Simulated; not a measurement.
# The first electron to leave Sg⁵⁺

Aim: remove one electron from each of the outer sub-shells of Sg⁵⁺ ([Rn] 5f14 6d1) in turn, let the ion relax, and find the cheapest removal. The parent's configuration is the lowest that an earlier search found at this level.

Program: a radial shooting solver on a logarithmic mesh, Libxc functionals. Level of theory: scalar-relativistic Kohn-Sham, PBEsol, spin-polarised, spherical densities, finite nucleus; open shells are filled with parallel spins first. These are calculated values, not measurements, unless marked.

3 further runs of the same task are left out: 3 set aside as unsound or not needed.

## (1) Starting point

| Item | Value |
| --- | --- |
| element | seaborgium (Z = 106) |
| charge | +5 |
| electrons | 101 |
| configuration | [Rn] 5f14 6d1 |
| nuclear rms radius | 5.9666 fm |

The outer shells:

Sg⁵⁺
```
[Rn] core
5f [↑↓][↑↓][↑↓][↑↓][↑↓][↑↓][↑↓]
6d [↑ ][  ][  ][  ][  ]
```

In the logs a row gives level, spin channel, occupation and eigenvalue; Etot, Ekin, Encl (electron-nucleus), Eh (Hartree) and Exc are energies, all in hartree; err is the last residual, it the number of iterations.

## (2) The parent, Sg⁵⁺

From an earlier run at this level the parent has E = -40440.454374 hartree and these outer levels (eV):

```tsv
level	occupation	energy (eV)
6s up	1	-145.30
6s down	1	-144.97
6p up	3	-94.044
6p down	3	-93.383
5f up	7	-84.457
5f down	7	-84.292
6d up	1	-52.482
6d down	0	-51.509
```

## (3) Remove 6d: [Rn] 5f14

The run's settings:

```text
Z 106
configuration [Rn] 5f14
relativity scalar-relativistic
functional pbe_sol,pbe_sol
spin polarised
nucleus finite rms 5.9666 fm
c 137.035999084
```

Standard output:

```text
1s      1   1.0000       -6090.08878973
2s      1   1.0000       -1209.24255228
2p      1   3.0000        -943.33852150
3s      1   1.0000        -320.65634421
3p      1   3.0000        -249.05457679
3d      1   5.0000        -200.27030148
4s      1   1.0000         -90.29542030
4p      1   3.0000         -67.06036338
4d      1   5.0000         -48.47347135
4f      1   7.0000         -30.42058560
5s      1   1.0000         -23.83231360
5p      1   3.0000         -16.22817145
5d      1   5.0000          -9.65931215
5f      1   7.0000          -3.63959609
6s      1   1.0000          -5.86753238
6p      1   3.0000          -3.95619605
1s      2   1.0000       -6090.08878973
2s      2   1.0000       -1209.24255228
2p      2   3.0000        -943.33852150
3s      2   1.0000        -320.65634421
3p      2   3.0000        -249.05457679
3d      2   5.0000        -200.27030148
4s      2   1.0000         -90.29542030
4p      2   3.0000         -67.06036338
4d      2   5.0000         -48.47347135
4f      2   7.0000         -30.42058560
5s      2   1.0000         -23.83231360
5p      2   3.0000         -16.22817145
5d      2   5.0000          -9.65931215
5f      2   7.0000          -3.63959609
6s      2   1.0000          -5.86753238
6p      2   3.0000          -3.95619605
Etot -40438.3076046302
Ekin 51222.93191118499
Encl -105469.3460983799
Eh 14411.110978312547
Exc -603.0043957478367
err 9.069982444050865e-09
it 15
```

E − E(parent) = 58.417 eV.

## (4) Remove 5f: [Rn] 5f13 6d1

Settings, as their differences from step 3:

```diff
@@ -1,3 +1,3 @@
 Z 106
-configuration [Rn] 5f14
+configuration [Rn] 5f13 6d1
 relativity scalar-relativistic
```

Standard output:

```text
1s      1   1.0000       -6090.37704630
2s      1   1.0000       -1209.54489443
2p      1   3.0000        -943.64062957
3s      1   1.0000        -320.98316729
3p      1   3.0000        -249.38192151
3d      1   5.0000        -200.59627419
4s      1   1.0000         -90.61534265
4p      1   3.0000         -67.37822144
4d      1   5.0000         -48.79130094
4f      1   7.0000         -30.74259983
5s      1   1.0000         -24.14655874
5p      1   3.0000         -16.53391182
5d      1   5.0000          -9.94972544
5f      1   7.0000          -3.89008249
6s      1   1.0000          -6.06234850
6p      1   3.0000          -4.10713756
6d      1   1.0000          -2.47296880
1s      2   1.0000       -6090.37712641
2s      2   1.0000       -1209.54312409
2p      2   3.0000        -943.63894430
3s      2   1.0000        -320.97505102
3p      2   3.0000        -249.37310634
3d      2   5.0000        -200.58857860
4s      2   1.0000         -90.60908420
4p      2   3.0000         -67.37276916
4d      2   5.0000         -48.78509188
4f      2   7.0000         -30.73392361
5s      2   1.0000         -24.12286484
5p      2   3.0000         -16.50594911
5d      2   5.0000          -9.91962713
5f      2   6.0000          -3.85725379
6s      2   1.0000          -6.02822522
6p      2   3.0000          -4.06751825
6d      2   0.0000          -2.42929184
Etot -40436.97832633509
Ekin 51222.09874301841
Encl -105439.1755302551
Eh 14382.54992674775
Exc -602.4514658461468
err 1.0697170079547714e-08
it 15
```

E − E(parent) = 94.588 eV.

## (5) Remove 6p: [Hg] 5f14 6p5 6d1

Settings, as their differences from step 4:

```diff
@@ -1,3 +1,3 @@
 Z 106
-configuration [Rn] 5f13 6d1
+configuration [Hg] 5f14 6p5 6d1
 relativity scalar-relativistic
```

Standard output:

```text
1s      1   1.0000       -6090.21980238
2s      1   1.0000       -1209.35941498
2p      1   3.0000        -943.45578679
3s      1   1.0000        -320.76749627
3p      1   3.0000        -249.16577319
3d      1   5.0000        -200.38107764
4s      1   1.0000         -90.40741227
4p      1   3.0000         -67.17240504
4d      1   5.0000         -48.58542368
4f      1   7.0000         -30.53208557
5s      1   1.0000         -23.94487081
5p      1   3.0000         -16.34047815
5d      1   5.0000          -9.77159939
5f      1   7.0000          -3.75067335
6s      1   1.0000          -5.97773329
6p      1   3.0000          -4.05842070
6d      1   1.0000          -2.45260822
1s      2   1.0000       -6090.21724206
2s      2   1.0000       -1209.35662145
2p      2   3.0000        -943.45253750
3s      2   1.0000        -320.76567402
3p      2   3.0000        -249.16388153
3d      2   5.0000        -200.37878875
4s      2   1.0000         -90.40418008
4p      2   3.0000         -67.16912893
4d      2   5.0000         -48.58182255
4f      2   7.0000         -30.52870796
5s      2   1.0000         -23.93792138
5p      2   3.0000         -16.33420700
5d      2   5.0000          -9.76349321
5f      2   7.0000          -3.72998381
6s      2   1.0000          -5.93686838
6p      2   2.0000          -3.99912019
6d      2   0.0000          -2.38679248
Etot -40436.7444277059
Ekin 51220.999110064426
Encl -105455.29607361494
Eh 14400.367159179143
Exc -602.8146233345286
err 1.1564841138504384e-08
it 15
```

E − E(parent) = 100.95 eV.

## (6) Remove 6s: [Xe] 4f14 5d10 5f14 6s1 6p6 6d1

Settings, as their differences from step 5:

```diff
@@ -1,3 +1,3 @@
 Z 106
-configuration [Hg] 5f14 6p5 6d1
+configuration [Xe] 4f14 5d10 5f14 6s1 6p6 6d1
 relativity scalar-relativistic
```

Standard output:

```text
1s      1   1.0000       -6090.31315503
2s      1   1.0000       -1209.44601323
2p      1   3.0000        -943.54132280
3s      1   1.0000        -320.85136141
3p      1   3.0000        -249.24945980
3d      1   5.0000        -200.46478810
4s      1   1.0000         -90.49247177
4p      1   3.0000         -67.25756820
4d      1   5.0000         -48.67057673
4f      1   7.0000         -30.61688545
5s      1   1.0000         -24.02889204
5p      1   3.0000         -16.42430019
5d      1   5.0000          -9.85386194
5f      1   7.0000          -3.82255309
6s      1   1.0000          -6.03399558
6p      1   3.0000          -4.09480125
6d      1   1.0000          -2.46922568
1s      2   1.0000       -6090.30806962
2s      2   1.0000       -1209.44178270
2p      2   3.0000        -943.53746744
3s      2   1.0000        -320.84841157
3p      2   3.0000        -249.24655179
3d      2   5.0000        -200.46144996
4s      2   1.0000         -90.48772574
4p      2   3.0000         -67.25242094
4d      2   5.0000         -48.66485702
4f      2   7.0000         -30.61148434
5s      2   1.0000         -24.01967179
5p      2   3.0000         -16.41436270
5d      2   5.0000          -9.83931399
5f      2   7.0000          -3.79529417
6s      2   0.0000          -5.98795630
6p      2   3.0000          -4.04187132
6d      2   0.0000          -2.41774286
Etot -40434.80397109428
Ekin 51216.978717029066
Encl -105441.67194223755
Eh 14392.538006871506
Exc -602.6487527573067
err 9.914843094408993e-09
it 15
```

E − E(parent) = 153.76 eV.

## (7) Ion rearranged (move 5f to 7s after a removal): [Rn] 5f13 7s1

The run's settings:

```text
Z 106
configuration [Rn] 5f13 7s1
relativity scalar-relativistic
functional pbe_sol,pbe_sol
spin polarised
nucleus finite rms 5.9666 fm
c 137.035999084
```

Standard output:

```text
1s      1   1.0000       -6090.48214332
2s      1   1.0000       -1209.65452975
2p      1   3.0000        -943.75042512
3s      1   1.0000        -321.09034443
3p      1   3.0000        -249.48891936
3d      1   5.0000        -200.70374948
4s      1   1.0000         -90.72069611
4p      1   3.0000         -67.48350149
4d      1   5.0000         -48.89658390
4f      1   7.0000         -30.84771760
5s      1   1.0000         -24.24957924
5p      1   3.0000         -16.63687398
5d      1   5.0000         -10.05291661
5f      1   7.0000          -3.98974464
6s      1   1.0000          -6.15607870
6p      1   3.0000          -4.18750487
7s      1   1.0000          -2.33928710
1s      2   1.0000       -6090.48105451
2s      2   1.0000       -1209.65351485
2p      2   3.0000        -943.74944589
3s      2   1.0000        -321.08220610
3p      2   3.0000        -249.48011464
3d      2   5.0000        -200.69648306
4s      2   1.0000         -90.71477206
4p      2   3.0000         -67.47820379
4d      2   5.0000         -48.89064618
4f      2   7.0000         -30.83930663
5s      2   1.0000         -24.22726991
5p      2   3.0000         -16.60981648
5d      2   5.0000         -10.02330007
5f      2   6.0000          -3.95992802
6s      2   1.0000          -6.13055568
6p      2   3.0000          -4.16128142
7s      2   0.0000          -2.28388975
Etot -40436.78047619937
Ekin 51222.54370648117
Encl -105429.19920878578
Eh 14372.13635594946
Exc -602.2613298442218
err 1.4610412801817932e-08
it 15
```

E − E(parent) = 99.972 eV.

## (8) Ion rearranged (move 5f to 7p after a removal): [Rn] 5f13 7p1

Settings, as their differences from step 7:

```diff
@@ -1,3 +1,3 @@
 Z 106
-configuration [Rn] 5f13 7s1
+configuration [Rn] 5f13 7p1
 relativity scalar-relativistic
```

Standard output:

```text
1s      1   1.0000       -6090.54899552
2s      1   1.0000       -1209.72074574
2p      1   3.0000        -943.81659053
3s      1   1.0000        -321.15647524
3p      1   3.0000        -249.55503657
3d      1   5.0000        -200.76987606
4s      1   1.0000         -90.78689047
4p      1   3.0000         -67.54961567
4d      1   5.0000         -48.96265583
4f      1   7.0000         -30.91379156
5s      1   1.0000         -24.31543580
5p      1   3.0000         -16.70244564
5d      1   5.0000         -10.11808486
5f      1   7.0000          -4.05361478
6s      1   1.0000          -6.21884664
6p      1   3.0000          -4.24326778
7p      1   1.0000          -1.83421390
1s      2   1.0000       -6090.54835922
2s      2   1.0000       -1209.71998525
2p      2   3.0000        -943.81564567
3s      2   1.0000        -321.14845523
3p      2   3.0000        -249.54631493
3d      2   5.0000        -200.76271581
4s      2   1.0000         -90.78115374
4p      2   3.0000         -67.54458020
4d      2   5.0000         -48.95701743
4f      2   7.0000         -30.90564333
5s      2   1.0000         -24.29320302
5p      2   3.0000         -16.67567302
5d      2   5.0000         -10.08898281
5f      2   6.0000          -4.02480917
6s      2   1.0000          -6.19438189
6p      2   3.0000          -4.22273397
7p      2   0.0000          -1.77493345
Etot -40436.23749304484
Ekin 51221.541294017945
Encl -105421.2014921713
Eh 14365.600194578055
Exc -602.1774894695404
err 7.75879130785394e-09
it 15
```

E − E(parent) = 114.75 eV.

## (9) All runs together

```tsv
case	final configuration	Δ-SCF (eV)	−ε of the level emptied (eV)
remove 6d	[Rn] 5f14	58.417	52.482
remove 5f	[Rn] 5f13 6d1	94.588	84.292
ion rearranged (move 5f to 7s after a removal)	[Rn] 5f13 7s1	99.972	-
remove 6p	[Hg] 5f14 6p5 6d1	100.95	93.383
ion rearranged (move 5f to 7p after a removal)	[Rn] 5f13 7p1	114.75	-
remove 6s	[Xe] 4f14 5d10 5f14 6s1 6p6 6d1	153.76	144.97
```

**Reading.** The 6d electron leaves first, at 58.417 eV; the next cheapest, 5f, costs 94.588 eV. 6d is also the highest occupied level of the parent. NIST lists 59.3 eV (semi-empirical), between the same two configurations. Open shells are spherical and high-spin; term and fine-structure splittings are not resolved. Spin-orbit splitting is averaged out at the scalar-relativistic level.

Run times: 7 timed runs behind this took 0.46 to 0.48 s of wall time each (median 0.48 s), on one thread (processor not recorded).
